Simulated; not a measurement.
**BiSbSe: one candidate of a structure search**

Aim: relax a trial structure of BiSbSe and see where it ends.

Method: DFT PBE, scalar-relativistic, plane waves, PAW.

1 further run of the same task is left out (it didn't finish).

## 1. Starting point

It takes space group P3m1 (No. 156, trigonal). Conventional cell: a = 3.343 Å, b = 3.343 Å, c = 18.000 Å, α = 90.00°, β = 90.00°, γ = 120.00°. Around Sb (site symmetry 3m) lie 3 Bi at 2.62 Å. Bi (site symmetry 3m) is surrounded by 3 Se at 2.50 Å and 3 Sb at 2.62 Å. Se (site symmetry 3m) has 3 Bi at 2.50 Å as nearest neighbours.

Structure file:

```cif
data_structure
_symmetry_space_group_name_H-M 'P3m1'
_symmetry_Int_Tables_number 156
_cell_length_a 3.3427
_cell_length_b 3.3427
_cell_length_c 18.0000
_cell_angle_alpha 90.000
_cell_angle_beta 90.000
_cell_angle_gamma 120.000
_cell_volume 174.18
loop_
_atom_site_label
_atom_site_type_symbol
_atom_site_symmetry_multiplicity
_atom_site_Wyckoff_symbol
_atom_site_fract_x
_atom_site_fract_y
_atom_site_fract_z
_atom_site_occupancy
Sb1 Sb 1 a 0.00000 0.00000 0.40673 1
Bi1 Bi 1 b 0.33333 0.66667 0.50501 1
Se1 Se 1 a 0.00000 0.00000 0.59327 1
```

The cell is invented: species swapped into a sheet modelled on a layer of MoSeS, with Bi on the Mo sites, Se on the S sites and Sb on the Se sites. The dimensions are guesses.

It is a sheet, periodic along a and b, with vacuum along c; volumes and pressures of the box carry no meaning, and space groups named for it are those of the box.

## 2. The guess as it stands, on a coarse mesh

input.yaml reads:

```yaml
crystal:
  lattice:
    - [3.34269626, 0.0, 0.0]
    - [-1.67134865, 2.89486007, 0.0]
    - [0.0, 0.0, 18.0]
  atoms:
    - { symbol: Sb, position: [0.66666667, 0.33333333, 0.40672897] }
    - { symbol: Bi, position: [0.0, 0.0, 0.50501312] }
    - { symbol: Se, position: [0.66666667, 0.33333333, 0.59327103] }
  periodic: [true, true, false]
basis:
  ecutwfc: 420
kpoints:
  mp_grid: { grid: [6, 6, 1] }
hamiltonian:
  xc: pbe
scf:
  occupations: { method: gaussian, width: 0.1 }
  lower_state_search: "off"
output:
  forces: true
  stress: true
  eigenvalues: true
```

Started as:

```console
$ dft run input.yaml --threads 1 --pin off --max-ram 2048MiB --backend cpu --events-out ev --progress --plain --runs-dir out
```

The program printed, shortened:

```text
[...]
SCF converged after 11 iterations
Free energy (F): -24344.041208 eV
[...]
E sigma→0 (E₀):  -24344.030956 eV
Entropy (-TS):   -0.020503 eV (-6.834 meV/atom)
Fermi energy:    -4.987295 eV
[...]
--- Forces (eV/Å), atoms counted from 1 ---
  atom   1  Sb     0.00000000    -0.00000000    -9.88302607
  atom   2  Bi     0.00000000    -0.00000000     1.53007603
  atom   3  Se    -0.00000000     0.00000000     8.35289859
[...]
--- 2D stress c σ (N/m, compression-positive) ---
       35.652260       0.000000       0.000000
        0.000000      35.652260       0.000000
        0.000000       0.000000       0.000000
  P = ½ c Tr σ = 35.6523 N/m
--- Band table (eV; the first three rows and the last of 7) ---
[...]
  ° read free of the cell's end (the report's vacuum.weakly_bound_levels)
```

It took 4.5 s on 1 thread of Intel Xeon 6975P-C (Granite Rapids), shared host; peak memory 0.52 GiB.

Read-out: largest force 9.88 eV/Å, gap on this mesh none (metal). A guess like this is first relaxed loosely on the coarse mesh.

## 3. A loose first relaxation

Changes to input.yaml since step 2:

```diff
@@ -23 +23,6 @@
   eigenvalues: true
+relax:
+  adjacent_minimum: "off"
+  f_tol: 0.04
+  max_steps: 70
+  cell: { stress_2d_tol: 0.16 }
```

Started as:

```console
$ dft run input.yaml --threads 1 --pin off --max-ram 2048MiB --backend cpu --events-out ev --progress --plain --runs-dir out
```

The program printed:

```text
Warning: crystal.periodic: the lattice vector that does not repeat stood 0.000° off the slab's normal, 18.000 Å along it as the deck builds it. The run solves the slab on a vector along the normal, 30.516 Å long, with every atom where it was (on the deck's vector they left 14.64 Å outside them, and the widest stretch free of ions among them is 1.77 Å). A fractional position that the run reports is one of the run's cell, which starts as this one, and not of the deck's: it goes into a deck with that cell's vectors. The slab on that cell runs as it stands in a deck that lists each atom with its symbol and moment, types crystal.periodic and leaves out crystal.checkpoint, crystal.saddle_side, crystal.structure_sha256, crystal.space_group, crystal.setting, crystal.reduce_to_primitive, crystal.supercell, crystal.defects and each atom's wyckoff. Where those keys changed the vectors of the plane, lay the indices of each lattice_plane and lattice_line anew on these rows. Along the normal they count this vector already. An outside_sphere can name other atoms there (type this run's as sites). In the order of the run's atom list the slab is: crystal.lattice: [[3.34269626, 0.0, 0.0], [-1.67134865, 2.89486007, 0.0], [0.0, -0.0, 30.515514160000002]]; position: [0.66666667, 0.3333333299999999, 0.23991473391579254]; position: [0.0, 0.0, 0.29788900532161305]; position: [0.66666667, 0.3333333299999999, 0.3499491597620848];
Warning: the atoms were moved onto the symmetric positions of the space group found under crystal.symmetry.tolerance 1.0e-5 (fractional; no operation is sought that the atoms, as they stand in a round, miss by more than twice it, and no atom is moved by as much as it), and the run uses the moved positions. Before a round's move an operation carried an atom to 2.23e-8 Å from where it should land, the largest such distance. Atom 0 (counting from 0) moved farthest, by 1.93e-8 Å; the longest move in fractions of the cell, of whichever atom, is 4.7e-4 of the tolerance, in 1 round. To run the atoms as typed, lower crystal.symmetry.tolerance until the operations that they miss are no longer found, or set crystal.symmetry.detect: false (a key that needs symmetry detection or time reversal refuses this as the deck is read). The cell that the run holds for the slab and the positions used, fractions of it, in the order of the run's atom list, to be typed as slab_cell_height_set says: crystal.lattice: [[3.342696370680814, 3.0022213997502667e-7, 0.0], [-1.6713484453404073, 2.8948598240365597, 0.0], [0.0, 0.0, 30.515514160000002]]; position: [0.6666666666666666, 0.3333333333333333, 0.23991473391579254]; position: [-3.7007434429898756e-17, 4.1359030627651384e-25, 0.29788900532161305]; position: [0.6666666666666666, 0.3333333333333333, 0.3499491597620848]; The lattice was moved too: crystal.lattice misses the space group found at crystal.symmetry.tolerance 1.0e-5 in a digit that the deck types, which is why this is a warning: making the lattice exact moves one of its numbers by a whole unit of that number's last typed decimal, or more. The operation that it misses by the most changes a squared length by the fraction 3.59e-7. The run uses the lattice that is a stretch of the typed one, with no rotation, onto the one that keeps every operation to a double's rounding (on a very oblique basis the stretch itself rounds by more); the deck's lattice vector that moved farthest moved by 3.20e-7 Å. To run the lattice as typed, set crystal.symmetry.tolerance under 6.49e-8, the least fraction by which an operation that the lattice misses changes a squared length (the same key also sets how far an atom may lie from its image, so lowering it can lose operations that the atoms keep only within it), or set crystal.symmetry.detect: false, as for the atoms. crystal.lattice made exact, in Å and degrees: [[3.342696370680814, 3.0022213997502667e-7, 0.0], [-1.6713484453404073, 2.8948598240365597, 0.0], [0.0, 0.0, 30.515514160000002]]. It is of the cell that the run set for the slab: pasted over the deck's crystal.lattice together with the atoms' positions on it (this notice's atoms.positions_frac where the atoms moved, else slab_cell_height_set's deck.positions_frac) it runs the same cell (given as lengths and angles, that cell in the form's own orientation, a rigid turn of the misfit's size from the one run here, for which a checkpoint.post_process_only pass over this run's state can be refused: where this run relaxes nothing, give such a pass this deck's own crystal.lattice, as typed; behind a relaxation, as crystal.lattice, the state's own cell, identity.cell in its checkpoint.json), and a matrix so pasted ends this notice, except on a very skew basis of the lattice, where the rounding of the pasted numbers themselves can read as a misfit: the cell is then moved again, and that move is told again. The lattice as run is in this notice's lattice.as_run_ang field (Run.prep()["deck_notices"] in Python, the deck_notice line of an events file, deck_notices of dft run --dry-run=json, or deck_notices in record.json in the deck's checkpoint.write directory).
Warning: RAYON_NUM_THREADS=1 ignored (pool sized by the plan → 1); use --threads N
crystal.periodic: the lattice vector that does not repeat stood 0.000° off the slab's normal, 18.000 Å along it as the deck builds it. The run solves the slab on a vector along the normal, 30.516 Å long, with every atom where it was (on the deck's vector they left 14.64 Å outside them, and the widest stretch free of ions among them is 1.77 Å). A fractional position that the run reports is one of the run's cell, which starts as this one, and not of the deck's: it goes into a deck with that cell's vectors. The slab on that cell runs as it stands in a deck that lists each atom with its symbol and moment, types crystal.periodic and leaves out crystal.checkpoint, crystal.saddle_side, crystal.structure_sha256, crystal.space_group, crystal.setting, crystal.reduce_to_primitive, crystal.supercell, crystal.defects and each atom's wyckoff. Where those keys changed the vectors of the plane, lay the indices of each lattice_plane and lattice_line anew on these rows. Along the normal they count this vector already. An outside_sphere can name other atoms there (type this run's as sites). In the order of the run's atom list the slab is: crystal.lattice: [[3.34269626, 0.0, 0.0], [-1.67134865, 2.89486007, 0.0], [0.0, -0.0, 30.515514160000002]]; position: [0.66666667, 0.3333333299999999, 0.23991473391579254]; position: [0.0, 0.0, 0.29788900532161305]; position: [0.66666667, 0.3333333299999999, 0.3499491597620848];
Engine: dft, x86_64-unknown-linux-gnu
Pseudopotentials: kind: paw
Pseudopotential: Sb, paw, valence charge 15, recommended cutoff 420 eV (normal), Sb.paw
Pseudopotential: Bi, paw, valence charge 15, recommended cutoff 420 eV (normal), Bi.paw
Pseudopotential: Se, paw, valence charge 16, recommended cutoff 420 eV (normal), Se.paw
Functional definition: PBE
  parameter kappa = 0.804
  parameter beta = 0.06672455060314922
  exchange = pbe_x(kappa = kappa, mu = beta*pi^2/3)
  correlation = pbe_c(beta = beta)
Crystal: 3 atoms, lattice volume = 295.288 Å³
Basis set: ecut = 420 eV, 5837 PW (Γ), exchange–correlation on 48×48×432 points (8 copies of the dense FFT grid, shifted against one another)
Bands: 28, of which v1, the nominal top of the filled ones, is band 23 counted from 1 (22 counted from 0)
Symmetry: 6 space group operations
Space group: P3m1 (ITA 156), of the structure as read, at distance tolerance 6.7e-5 Å
k-points: 7 of 36 (time reversal used)
Non-local potential: Sb, projectors of the file, l = 0: 2, l = 1: 2, l = 2: 2, l = 3: 2
Non-local potential: Bi, projectors of the file, l = 0: 2, l = 1: 2, l = 2: 2, l = 3: 2
Non-local potential: Se, projectors of the file, l = 0: 2, l = 1: 2, l = 2: 3, l = 3: 1
PAW form: soft (Blöchl's): semilocal exchange-correlation on the pseudo side does not see the compensation charge
PAW one-centre angular grid: Sb, 590 points (default); XC on 64 Gauss nodes
PAW one-centre angular grid: Bi, 590 points (default); XC on 64 Gauss nodes
PAW one-centre angular grid: Se, 590 points (default); XC on 64 Gauss nodes
Initial density: superposition of atomic densities (neutral atoms: chi_scale 0, normalization atom), corrected by the library's trained network
Initial wavefunctions: pseudopotential atomic-orbital guess
Functional: x = pbe(κ = 0.804, μ = 0.2195149727645171), c = pbe(β = 0.06672455060314922)
SCF iter   1: F=—  HF=-24344.065321 eV  |F-HF|=—  |Δ(HF+E_count)|=         —  Δρ=3.37e-3  dr2=2.31e-1  ethr=1.77e-3  ⟨swp⟩=15.0  Hψ=1577  notcnv=0
preconditioner: auto → LDOS  [metal: Δε(μ)=0.111 eV  Ē_g=10.399 eV  σ=0.100 eV  W_gap=0.45  n_scr=18 (ndim 8)  ℏωp=8.6 eV  f_vac=0.760  D(μ)=3.68/eV (n_scr^D=14)  β→1.0]
SCF iter   2: F=—  HF=-24344.050915 eV  |F-HF|=—  |Δ(HF+E_count)|=   1.44e-2  Δρ=3.12e-3  dr2=5.63e-2  ethr=5.02e-4  ⟨swp⟩=3.4  Hψ=456  notcnv=0  defer=6
SCF iter   3: F=—  HF=-24344.045234 eV  |F-HF|=—  |Δ(HF+E_count)|=   5.68e-3  Δρ=1.33e-3  dr2=4.16e-2  ethr=1.22e-4  ⟨swp⟩=3.6  Hψ=491  notcnv=0  defer=6
SCF iter   4: F=—  HF=-24344.042350 eV  |F-HF|=—  |Δ(HF+E_count)|=   2.88e-3  Δρ=6.39e-4  dr2=1.85e-2  ethr=9.05e-5  ⟨swp⟩=2.0  Hψ=241  notcnv=0  defer=6
SCF iter   5: F=—  HF=-24344.041302 eV  |F-HF|=—  |Δ(HF+E_count)|=   1.05e-3  Δρ=2.39e-4  dr2=3.78e-3  ethr=4.01e-5  ⟨swp⟩=2.9  Hψ=247  notcnv=0  defer=6
SCF iter   6: F=—  HF=-24344.041236 eV  |F-HF|=—  |Δ(HF+E_count)|=   6.58e-5  Δρ=1.24e-4  dr2=4.18e-4  ethr=8.22e-6  ⟨swp⟩=2.4  Hψ=309  notcnv=0  defer=6
SCF iter   7: F=—  HF=-24344.041208 eV  |F-HF|=—  |Δ(HF+E_count)|=   2.81e-5  Δρ=4.61e-5  dr2=5.06e-5  ethr=9.08e-7  ⟨swp⟩=3.1  Hψ=325  notcnv=0  defer=6
SCF iter   8: F=—  HF=-24344.041208 eV  |F-HF|=—  |Δ(HF+E_count)|=   3.62e-7  Δρ=2.84e-5  dr2=4.01e-6  ethr=1.10e-7  ⟨swp⟩=2.7  Hψ=315  notcnv=0  defer=6
SCF iter   9: F=—  HF=-24344.041208 eV  |F-HF|=—  |Δ(HF+E_count)|=   1.44e-7  Δρ=1.29e-5  dr2=8.92e-7  ethr=8.71e-9  ⟨swp⟩=4.0  Hψ=439  notcnv=0  defer=6
SCF iter  10: F=—  HF=-24344.041208 eV  |F-HF|=—  |Δ(HF+E_count)|=   9.52e-9  Δρ=4.09e-6  dr2=1.16e-7  ethr=1.94e-9  ⟨swp⟩=2.7  Hψ=363  notcnv=0  defer=6
SCF iter  11: F=-24344.041208 eV  HF=-24344.041208 eV  |F-HF|=3.25e-9  |Δ(HF+E_count)|=   2.45e-8  Δρ=2.19e-6  dr2=2.57e-8  ethr=2.17e-10  ⟨swp⟩=18.7  Hψ=1435  notcnv=0
SCF 1 converged in 11 iterations: F = -24344.041208 eV  dr2 = 2.57e-8
relax step   1: F+E_penalty+E_count = -24344.04120770 eV  Δ(F+E_penalty+E_count) = +0.000e0 eV  max|allowed force component| = 9.883e0 eV/Å  Δτ_max = 0.0000 Å  P = +35.652 N/m  Ω = 295.288 Å³  fix = [c, alpha, beta]  reactions: c +0.000 N/m  (11 SCF iters, dr2 threshold 1.00e-7 eV, accepted)
[... from here on, the SCF cycles and remarks between the steps are left out ...]
relax step   2: F+E_penalty+E_count = -24346.86993520 eV  Δ(F+E_penalty+E_count) = -2.829e0 eV  max|allowed force component| = 5.429e0 eV/Å  Δτ_max = 0.1950 Å  P = +22.489 N/m  Ω = 300.995 Å³  energy of the carried Pulay correction = -4.785e-4 eV  fix = [c, alpha, beta]  reactions: c +0.000 N/m  (10 SCF iters, dr2 threshold 3.00e-7 eV, accepted)
relax step   3: F+E_penalty+E_count = -24348.82860224 eV  Δ(F+E_penalty+E_count) = -1.959e0 eV  max|allowed force component| = 2.165e0 eV/Å  Δτ_max = 0.1698 Å  P = +8.465 N/m  Ω = 331.017 Å³  energy of the carried Pulay correction = -2.852e-3 eV  fix = [c, alpha, beta]  reactions: c +0.000 N/m  (8 SCF iters, dr2 threshold 3.00e-7 eV, accepted)
relax step   4: F+E_penalty+E_count = -24349.33319003 eV  Δ(F+E_penalty+E_count) = -5.046e-1 eV  max|allowed force component| = 9.168e-1 eV/Å  Δτ_max = 0.1145 Å  P = +2.836 N/m  Ω = 350.877 Å³  energy of the carried Pulay correction = -4.302e-3 eV  fix = [c, alpha, beta]  reactions: c +0.000 N/m  (7 SCF iters, dr2 threshold 3.00e-7 eV, accepted)
relax step   5: F+E_penalty+E_count = -24349.42964588 eV  Δ(F+E_penalty+E_count) = -9.646e-2 eV  max|allowed force component| = 1.961e-1 eV/Å  Δτ_max = 0.2000 Å  P = -1.214 N/m  Ω = 374.508 Å³  energy of the carried Pulay correction = -5.917e-3 eV  fix = [c, alpha, beta]  reactions: c -0.000 N/m  (9 SCF iters, dr2 threshold 3.00e-7 eV, accepted)
relax step   6: F+E_penalty+E_count = -24349.45482425 eV  Δ(F+E_penalty+E_count) = -2.518e-2 eV  max|allowed force component| = 4.002e-2 eV/Å  Δτ_max = 0.0692 Å  P = -0.094 N/m  Ω = 364.981 Å³  energy of the carried Pulay correction = -5.280e-3 eV  fix = [c, alpha, beta]  reactions: c -0.000 N/m  (7 SCF iters, dr2 threshold 3.00e-7 eV, accepted)
relax step   7: F+E_penalty+E_count = -24349.45505548 eV  Δ(F+E_penalty+E_count) = -2.312e-4 eV  max|allowed force component| = 7.013e-2 eV/Å  Δτ_max = 0.0136 Å  P = -0.080 N/m  Ω = 363.432 Å³  energy of the carried Pulay correction = -5.174e-3 eV  fix = [c, alpha, beta]  reactions: c -0.000 N/m  (6 SCF iters, dr2 threshold 1.00e-7 eV, accepted)
relax step   8: F+E_penalty+E_count = -24349.45535585 eV  Δ(F+E_penalty+E_count) = -3.004e-4 eV  max|allowed force component| = 8.755e-3 eV/Å  Δτ_max = 0.0052 Å  P = -0.038 N/m  Ω = 363.653 Å³  energy of the carried Pulay correction = -5.190e-3 eV  fix = [c, alpha, beta]  reactions: c -0.000 N/m  (5 SCF iters, dr2 threshold 3.00e-7 eV, accepted)
relax step   9: F+E_penalty+E_count = -24349.46205709 eV  Δ(F+E_penalty+E_count) = -6.701e-3 eV  max|allowed force component| = 9.370e-3 eV/Å  Δτ_max = 0.0000 Å  P = +0.106 N/m  Ω = 363.653 Å³  fix = [c, alpha, beta]  reactions: c +0.000 N/m  stress off target by 1.06e-1 N/m on what of the cell is left free  SCF on the basis re-selected at this cell (its energy is not comparable with the rows above)  (8 SCF iters)
basis re-selected at this cell: Δ(F+E_penalty+E_count) = -6.701e-3 eV, ΔP = +0.144 N/m vs the last step (what re-selecting the basis moved, of the pressure what is left beyond the Pulay correction that the steps carried, after the strain that the cell walked since its last selection, with what the two solves' SCF thresholds leave and, on support functions, any second-order correction that the steps lacked; it is no measure of the basis error at this ecutwfc). The dense FFT grid was sized anew with the basis: this SCF ran on 25×25×216 points, the steps before it on 24×24×216, so part of this shift can come from that change (see relax.cell in the input reference). This SCF's stress stands 1.06e-1 N/m from its target on what of the cell is left free (relax.cell.stress_2d_tol is 1.60e-1 N/m) and its largest allowed force component is 9.37e-3 eV/Å (relax.f_tol is 4.00e-2 eV/Å): within both
SCF converged after 8 iterations
Free energy (F): -24349.462057 eV
Harris-Foulkes:  -24349.462057 eV  (|F-HF|=1.73e-9)
Internal energy: -24349.445551 eV  (E = F + TS)
E sigma→0 (E₀):  -24349.453804 eV
Entropy (-TS):   -0.016506 eV (-5.502 meV/atom)
Fermi energy:    -5.306662 eV
--- Per-component energies (eV) ---
  E_band       = -1311.595689
  E_kinetic    = 624.604729
  E_local      = -93276.167610  (includes V_loc(G=0)·N_el)
  E_nonlocal   = 327.139986
  E_hartree    = 45954.996629
  E_xc         = -392.708790
  E_vxc        = -336.801283  (∫ρ·V_xc dr)
  E_paw        = -17148.947734  (= ΣΔE_a)
  E_vpaw       = -560.362361  (= ΣTr[D̂ρ^β])
  E_aug_tail   = -0.001015  (compensation charges beyond the density's cutoff)
  E_ewald      = 39561.638253
  E_smearing   = -0.016506  (= −TS)
  E_closure    = -0.000000  (closes the sum)
  Σ components = -24349.462057   (vs F -24349.462057, Δ=0.00e0)
--- Forces (eV/Å), atoms counted from 1 ---
  atom   1  Sb    -0.00000000     0.00000000    -0.00003408
  atom   2  Bi    -0.00000000     0.00000000     0.00936991
  atom   3  Se    -0.00000000     0.00000000    -0.00933623
  max |Σ_I F_I| component: 3.99e-7 eV/Å
--- 2D stress c σ (N/m, compression-positive) ---
        0.105866       0.000000       0.000000
        0.000000       0.105866      -0.000000
        0.000000      -0.000000       0.000000
  P = ½ c Tr σ = 0.1059 N/m
--- Band table (eV; the first three rows and the last of 7) ---
  k-point 0: bands = ["-52.4973", "-52.4930", "-52.4930", "-52.4773", "-52.4773", "-33.9053", "-33.9053", "-33.8231", "-33.8231", "-33.8094", "-28.1621", "-28.1621", "-28.1247", "-28.0804", "-28.0804", "-19.3646", "-16.1784", "-13.9735", "-8.1421", "-5.5366", "-5.5194", "-5.5194", "-2.4671", "-2.4671", "-2.2377 (-2.2377°)", "-1.4273", "-1.4273", "-0.4421"]
[... 3 lines left out ...]
  ° read free of the cell's end (the report's vacuum.weakly_bound_levels)
--- Relaxed structure (8 steps of the walk, 8 accepted, 1 SCFs on fresh bases) ---
  F+E_penalty+E_count = -24349.46205709 eV   max|allowed force component| = 9.370e-3 eV/Å   (the final SCF, on the basis selected at the relaxed cell)
  cell:  # Å, volume = 363.6532 Å³
    - [3.7095226442649287, 3.3316840751865654e-7, -3.761703919136861e-81]
    - [-1.8547616106647693, 3.21254067926285, 2.5471254173658154e-81]
    - [-3.43406395883152e-80, 7.023368449200543e-81, 30.515514160000002]
  atoms:
    - { symbol: Sb, position: [0.6666666666666666, 0.33333333333333326, 0.2196187537133651] }
    - { symbol: Bi, position: [-3.777607330018026e-17, 2.099960859871685e-18, 0.30327206221969366] }
    - { symbol: Se, position: [0.6666666666666666, 0.33333333333333326, 0.3648620830664316] }
```

Wall time 40 s (1 thread of Intel Xeon 6975P-C (Granite Rapids), shared host); peak memory 0.58 GiB.

Step by step:

```csv
step,energy from step 1 (eV/cell),largest force component (eV/Å),area (Å²)
1,0.0000,9.8830,9.677
2,-2.8287,5.4288,9.864
3,-4.7874,2.1645,10.847
4,-5.2920,0.9168,11.498
5,-5.3884,0.1961,12.273
6,-5.4136,0.0400,11.960
7,-5.4138,0.0701,11.910
8,-5.4141,0.0088,11.917
9,-5.4208,0.0094,11.917
```

Step 1 is the start. The plane-wave basis is chosen anew at step 9, where the geometry repeats and the energy can jump. The program itself set the box along c to 30.5 Å, to cut off the images.

```csv
,before,after
a (Å),3.343,3.710
b (Å),3.343,3.710
γ (°),120.0,120.0
area (Å²/atom),3.23,3.97
thickness between outermost nuclei (Å),3.36,4.43
shortest distance (Å),2.500,2.849
layer group,p3m1 (No. 69),p3m1 (No. 69)
```

(Continued in part 2 of 3.)
